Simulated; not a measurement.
# TiO2: energy against volume, part 2 of 2

Aim, for TiO2: follow energy and moments against volume.

DFT r2SCAN, scalar-relativistic, plane waves, PAW.

### 4 V/V0 = 1.12, start: large parallel starting moments

Input file input.yaml:

```yaml
crystal:
  lattice:
    - [2.8102131169, -2.8108580246, 0.0]
    - [2.8102131169, 2.8108580246, 0.0]
    - [-2.7349188369, 0.0, 4.9813018662]
  atoms:
    - { symbol: Ti, position: [0.13411, 0.86589, 0.25], spin: 2.5 }
    - { symbol: Ti, position: [0.86589, 0.13411, 0.75], spin: 2.5 }
    - { symbol: O, position: [0.331221, 0.088755, 0.667149] }
    - { symbol: O, position: [0.668779, 0.911245, 0.332851] }
    - { symbol: O, position: [0.911245, 0.668779, 0.832851] }
    - { symbol: O, position: [0.088755, 0.331221, 0.167149] }
basis:
  ecutwfc: 500
kpoints:
  mp_grid: { grid: [8, 8, 6] }
hamiltonian:
  xc: r2scan
scf:
  occupations: { method: gaussian, width: 0.02 }
output:
  forces: true
  stress: true
  eigenvalues: true
  populations: true
  write_density: true
  write_potential: true
  elf: true
  volumetric_format: npy
magnetization:
  spin_polarized: true
```

Launch:

```
$ dft run input.yaml --threads 1 --pin off --max-ram 2560MiB --backend cpu --events-out ev --progress --plain --runs-dir out
```

The log of the run, shortened:

```text
Warning: where an SCF of this run starts from atoms to list the orders of its open shells, Ti (sites 0, 1, from 0) starts with 2.00 μB on its 3d shell, in the place of the 2.50 μB that the deck gives it: its open shells can hold no more by Hund's first rule. To start from spheres of the [...]
Warning: RAYON_NUM_THREADS=1 ignored (pool sized by the plan → 1); use --threads N
[...]
Pseudopotentials: kind: paw
Pseudopotential: Ti, paw, valence charge 12, recommended cutoff 500 eV (meta_gga), Ti.paw
Pseudopotential: O, paw, valence charge 6, recommended cutoff 500 eV (meta_gga), O.paw
Functional definition: r2SCAN
[...]
Crystal: 6 atoms, lattice volume = 78.696 Å³
Basis set: ecut = 500 eV, 2009 PW (Γ), exchange–correlation on 120×120×180 points (64 copies of the dense FFT grid, shifted against one another)
Bands: 33, of which v1, the nominal top of the filled ones, is band 24 counted from 1 (23 counted from 0)
Symmetry: 4 space group operations
Space group: C2/c (ITA 15), of the structure as read, at distance tolerance 4.3e-5 Å
Magnetic group: BNS 15.85 (UNI 92), of the structure as read, at distance tolerance 4.3e-5 Å
k-points: 114 of 384
[...]
WARN: the starting moments were not kept: the SCF closed with an absolute magnetisation of 4.8e-6 μB, where they sum to 5 μB in size (2 sites). That is at most 0.1 of that sum. Measured as dr2_m measures the in/out step, that magnetisation stands 3.2e-12 eV from none, at or under the [...]
Per-site moments (μB) at R_I (Å): [(-6.231092064842913e-7, 0.8282484513049175), (-6.231092064922611e-7, 0.8282484513049175), (5.639102464849373e-7, 0.8282484513049175), (5.639102464972974e-7, 0.8282484513049175), (5.639102464587367e-7, 0.8282484513049175), (5.639102464489455e-7, [...]
Free energy (F): -7291.762421 eV
[...]
E sigma→0 (E₀):  -7291.762421 eV
Fermi energy:    6.270041 eV
[...]
--- Forces (eV/Å), atoms counted from 1 ---
  atom   1  Ti    -0.00000000    -0.05962901     0.00000000
  atom   2  Ti     0.00000000     0.05962901    -0.00000000
  atom   3  O      0.09485596    -0.14982342    -0.76444272
  atom   4  O     -0.09485596     0.14982342     0.76444272
  atom   5  O     -0.09485596    -0.14982342     0.76444272
  atom   6  O      0.09485596     0.14982342    -0.76444272
[...]
--- Stress (GPa, compression-positive) ---
      -23.794207       0.000000      -1.044609
        0.000000     -23.788479      -0.000000
       -1.044613      -0.000000     -24.572546
  P = ⅓ Tr σ = -24.0517 GPa (-240.517 kbar)
--- Band table (eV; the first three rows and the last of 228) ---
[...]
--- Löwdin populations: 6 sites ---
  site symbol       q [e]    m [muB]
     0     Ti     10.4877    -0.0000
     1     Ti     10.4877    -0.0000
     2      O      6.7113     0.0000
     3      O      6.7113     0.0000
     4      O      6.7113     0.0000
     5      O      6.7113     0.0000
  spilling = 0.003738 (of n_electrons = 48.000000)
```

It took 56 s on 1 thread of Intel Xeon 6975P-C (Granite Rapids), shared host; peak memory 0.96 GiB.

Site by site:

```csv
atom,Löwdin electrons
Ti1,10.49
Ti2,10.49
O3,6.71
O4,6.71
O5,6.71
O6,6.71
```

The Löwdin counts miss 0.18 of the 48 electrons, which the atomic orbitals do not span, so they are no charges.

Axes a, b and c in the maps are those of this run's conventional cell (a, b, c = 5.620, 5.622, 5.683 Å).

Density in a lattice plane of the grid's cell (edges 5.62 and 5.68 Å, at 0.121 of the third edge), which holds Ti and O.

Ten even steps from '0' (0.01 e/Å³) to '9' (9.77 e/Å³):
```
000000000000000000000000
011100000000000000000000
354200000000000000000001
886300000000000000000025
995200000000000000000259
852000000000000000000268
310000000000000000000245
000000000000000000000111
000000000000000000000000
000000000000000000000000
000000000000000000012110
000000000000000001244310
000000000000000012576310
000000110000000014664200
000013431000000013431000
000246641000000001100000
001367521000000000000000
001344210000000000000000
001121000000000000000000
000000000000000000000000
```
Columns run along the first of these edges and rows up along the second, over one cell in 24 and 20 even steps from the bottom left corner. Atoms in the plane (fractional): Ti at (0.00, 0.75), O at (0.79, 0.33), O at (0.21, 0.17).

ELF in the same plane.

Ten even steps from ' ' (0.00) to '@' (0.83):
```
..::::::::....                                  
--++++==..                          ......    ..
######**--                          ....    ::++
----**##--                                ::****
  ::##**::                              ::**##::
--****::                                --##**--
##++::    ....                          --**####
--..    ......                          ..==++++
..                                  ....::::::::
==..                            ..::++**######**
**::          ........        ..==##%%@@@@@@@@%%
**::      ::--++++==--..    ..==##@@@@%%%%@@@@%%
==..  ..==**%%%%%%##++::    --##@@@@##==**@@@@%%
..  ::++%%@@@@@@@@%%**::  ..==%%@@@@****%%@@%%++
  ..**@@@@@@@@@@@@@@**..  ..**@@@@@@@@@@@@@@**..
..++%%@@%%****@@@@%%==..  ::**%%@@@@@@@@%%++::  
==%%@@@@**==##@@@@##--    ::++##%%%%%%**==..  ..
**%%@@@@%%%%@@@@##==..    ..--==++++--::      ::
**%%@@@@@@@@@@##==..        ........          ::
==**######**++::..                            ..
```
Columns run along the first of these edges and rows up along the second, over one cell in 24 and 20 even steps from the bottom left corner. Atoms in the plane (fractional): Ti at (0.00, 0.75), O at (0.79, 0.33), O at (0.21, 0.17).

Both are smooth fields of the valence electrons: close to the nuclei they are not physical.

Maxima of ELF outside the ion cores: 0.84 in the shell around O, 0.6 Å from O.

This run gives -1215.2937 eV/atom at zero smearing, pressure -24.05 GPa, largest force 0.785 eV/Å and a gap of 2.14 eV on the mesh. The moments have vanished. The log warns that the starting moments were lost; that the state wasn't tested for a lower one.

### 5 V/V0 = 1.2, start: large parallel starting moments

Changes to input.yaml since step 4:

```diff
@@ -2,5 +2,5 @@
   lattice:
-    - [2.8102131169, -2.8108580246, 0.0]
-    - [2.8102131169, 2.8108580246, 0.0]
-    - [-2.7349188369, 0.0, 4.9813018662]
+    - [2.8755902186, -2.8762501296, 0.0]
+    - [2.8755902186, 2.8762501296, 0.0]
+    - [-2.7985442844, 0.0, 5.0971874113]
   atoms:
@@ -25,6 +25,2 @@
   populations: true
-  write_density: true
-  write_potential: true
-  elf: true
-  volumetric_format: npy
 magnetization:
```

Launch:

```
$ dft run input.yaml --threads 1 --pin off --max-ram 2560MiB --backend cpu --events-out ev --progress --plain --runs-dir out
```

The log of the run, shortened:

```text
Warning: where an SCF of this run starts from atoms to list the orders of its open shells, Ti (sites 0, 1, from 0) starts with 2.00 μB on its 3d shell, in the place of the 2.50 μB that the deck gives it: its open shells can hold no more by Hund's first rule. To start from spheres of the [...]
Warning: RAYON_NUM_THREADS=1 ignored (pool sized by the plan → 1); use --threads N
[...]
[... 4 set-up lines as earlier in the session ...]
[...]
Crystal: 6 atoms, lattice volume = 84.317 Å³
Basis set: ecut = 500 eV, 2149 PW (Γ), exchange–correlation on 120×120×180 points (64 copies of the dense FFT grid, shifted against one another)
Bands: 33, of which v1, the nominal top of the filled ones, is band 24 counted from 1 (23 counted from 0)
[... 1 set-up line as earlier in the session ...]
Space group: C2/c (ITA 15), of the structure as read, at distance tolerance 4.4e-5 Å
Magnetic group: BNS 15.85 (UNI 92), of the structure as read, at distance tolerance 4.4e-5 Å
k-points: 114 of 384
[...]
WARN: the starting moments were not kept: the SCF closed with an absolute magnetisation of 5.7e-6 μB, where they sum to 5 μB in size (2 sites). That is at most 0.1 of that sum. Measured as dr2_m measures the in/out step, that magnetisation stands 4.7e-12 eV from none, at or under the [...]
Per-site moments (μB) at R_I (Å): [(6.655229860156931e-7, 0.8475169128115838), (6.655229859406005e-7, 0.8475169128115838), (-6.378135524614906e-7, 0.8475169128115838), (-6.378135524346916e-7, 0.8475169128115839), (-6.378135526068563e-7, 0.8475169128115839), (-6.378135525938531e-7, [...]
Free energy (F): -7290.792777 eV
[...]
E sigma→0 (E₀):  -7290.792777 eV
Fermi energy:    5.423905 eV
[...]
--- Forces (eV/Å), atoms counted from 1 ---
  atom   1  Ti     0.00000000    -0.12061933     0.00000000
  atom   2  Ti    -0.00000000     0.12061933    -0.00000000
  atom   3  O      0.13354376    -0.19834501    -1.01228211
  atom   4  O     -0.13354376     0.19834501     1.01228211
  atom   5  O     -0.13354376    -0.19834501     1.01228211
  atom   6  O      0.13354376     0.19834501    -1.01228211
[...]
--- Stress (GPa, compression-positive) ---
      -30.319203       0.000000      -1.324650
        0.000000     -30.294449       0.000000
       -1.324648       0.000000     -31.510289
  P = ⅓ Tr σ = -30.7080 GPa (-307.080 kbar)
--- Band table (eV; the first three rows and the last of 228) ---
[...]
--- Löwdin populations: 6 sites ---
  site symbol       q [e]    m [muB]
     0     Ti     10.4637     0.0000
     1     Ti     10.4637     0.0000
     2      O      6.7214    -0.0000
     3      O      6.7214    -0.0000
     4      O      6.7214    -0.0000
     5      O      6.7214    -0.0000
  spilling = 0.003897 (of n_electrons = 48.000000)
```

Wall time 63 s (1 thread of Intel Xeon 6975P-C (Granite Rapids), shared host); peak memory 0.99 GiB.

Result: -1215.1321 eV/atom at zero smearing, pressure -30.71 GPa, largest force 1.040 eV/Å and a gap of 1.95 eV on the mesh. The moments have vanished. The log warns that the starting moments were lost; that the state wasn't tested for a lower one.

### 6 V/V0 = 1.3, start: large parallel starting moments

Changes to input.yaml since step 5:

```diff
@@ -2,5 +2,5 @@
   lattice:
-    - [2.8755902186, -2.8762501296, 0.0]
-    - [2.8755902186, 2.8762501296, 0.0]
-    - [-2.7985442844, 0.0, 5.0971874113]
+    - [2.9533462489, -2.9540240039, 0.0]
+    - [2.9533462489, 2.9540240039, 0.0]
+    - [-2.8742169907, 0.0, 5.2350154844]
   atoms:
```

Launch:

```
$ dft run input.yaml --threads 1 --pin off --max-ram 2560MiB --backend cpu --events-out ev --progress --plain --runs-dir out
```

The log of the run, shortened:

```text
Warning: where an SCF of this run starts from atoms to list the orders of its open shells, Ti (sites 0, 1, from 0) starts with 2.00 μB on its 3d shell, in the place of the 2.50 μB that the deck gives it: its open shells can hold no more by Hund's first rule. To start from spheres of the [...]
Warning: RAYON_NUM_THREADS=1 ignored (pool sized by the plan → 1); use --threads N
[...]
[... 4 set-up lines as earlier in the session ...]
[...]
Crystal: 6 atoms, lattice volume = 91.343 Å³
Basis set: ecut = 500 eV, 2325 PW (Γ), exchange–correlation on 128×128×180 points (64 copies of the dense FFT grid, shifted against one another)
Bands: 33, of which v1, the nominal top of the filled ones, is band 24 counted from 1 (23 counted from 0)
[... 1 set-up line as earlier in the session ...]
Space group: C2/c (ITA 15), of the structure as read, at distance tolerance 4.5e-5 Å
Magnetic group: BNS 15.85 (UNI 92), of the structure as read, at distance tolerance 4.5e-5 Å
k-points: 114 of 384
[...]
WARN: the starting moments were not kept: the SCF closed with an absolute magnetisation of 7.2e-6 μB, where they sum to 5 μB in size (2 sites). That is at most 0.1 of that sum. Measured as dr2_m measures the in/out step, that magnetisation stands 8.9e-12 eV from none, at or under the [...]
Per-site moments (μB) at R_I (Å): [(-1.1436956653015634e-6, 0.870433790997342), (-1.1436956653071526e-6, 0.870433790997342), (8.953513170021356e-7, 0.870433790997342), (8.953513169613345e-7, 0.870433790997342), (8.953513169903395e-7, 0.870433790997342), (8.953513169665124e-7, 0.8704337909973422)]
Free energy (F): -7289.329182 eV
[...]
E sigma→0 (E₀):  -7289.329182 eV
Fermi energy:    4.506118 eV
[...]
--- Forces (eV/Å), atoms counted from 1 ---
  atom   1  Ti    -0.00000000    -0.17986320     0.00000000
  atom   2  Ti     0.00000000     0.17986320    -0.00000000
  atom   3  O      0.16945383    -0.24294509    -1.23418070
  atom   4  O     -0.16945383     0.24294509     1.23418070
  atom   5  O     -0.16945383    -0.24294509     1.23418070
  atom   6  O      0.16945383     0.24294509    -1.23418070
[...]
--- Stress (GPa, compression-positive) ---
      -35.008385       0.000000      -1.534645
        0.000000     -34.967520      -0.000000
       -1.534641      -0.000000     -36.569164
  P = ⅓ Tr σ = -35.5150 GPa (-355.150 kbar)
--- Band table (eV; the first three rows and the last of 228) ---
[...]
--- Löwdin populations: 6 sites ---
  site symbol       q [e]    m [muB]
     0     Ti     10.4416    -0.0000
     1     Ti     10.4416    -0.0000
     2      O      6.7302     0.0000
     3      O      6.7302     0.0000
     4      O      6.7302     0.0000
     5      O      6.7302     0.0000
  spilling = 0.004085 (of n_electrons = 48.000000)
```

Wall time 76 s (1 thread of Intel Xeon 6975P-C (Granite Rapids), shared host); peak memory 1 GiB.

This run gives -1214.8882 eV/atom at zero smearing, pressure -35.52 GPa, largest force 1.269 eV/Å and a gap of 1.74 eV on the mesh. The moments have vanished. The log warns that the starting moments were lost; that the state wasn't tested for a lower one.

### 7 The sweep of the volume side by side

The cell is scaled evenly at fixed fractional positions; V0 is the volume of the base cell. Start: large parallel starting moments.

```csv
V/V0,energy above the lowest (meV/atom),pressure (GPa)
1.06,0.00,-16.6
1.12,90.1,-24.1
1.20,252,-30.7
1.30,496,-35.5
```

### 8 Results

The summary covers parts 1 to 2.

```
                                             quantity        value
lowest point, start “large parallel starting moments”  V/V0 = 1.06
```

What this shows: For the start “large parallel starting moments” the lowest point lies at V/V0 = 1.06, the smallest volume tried; all points are expanded cells, and the minimum lies below them. From this start no run keeps a moment; that shows where this start leads, and other orders were not tried at these volumes.
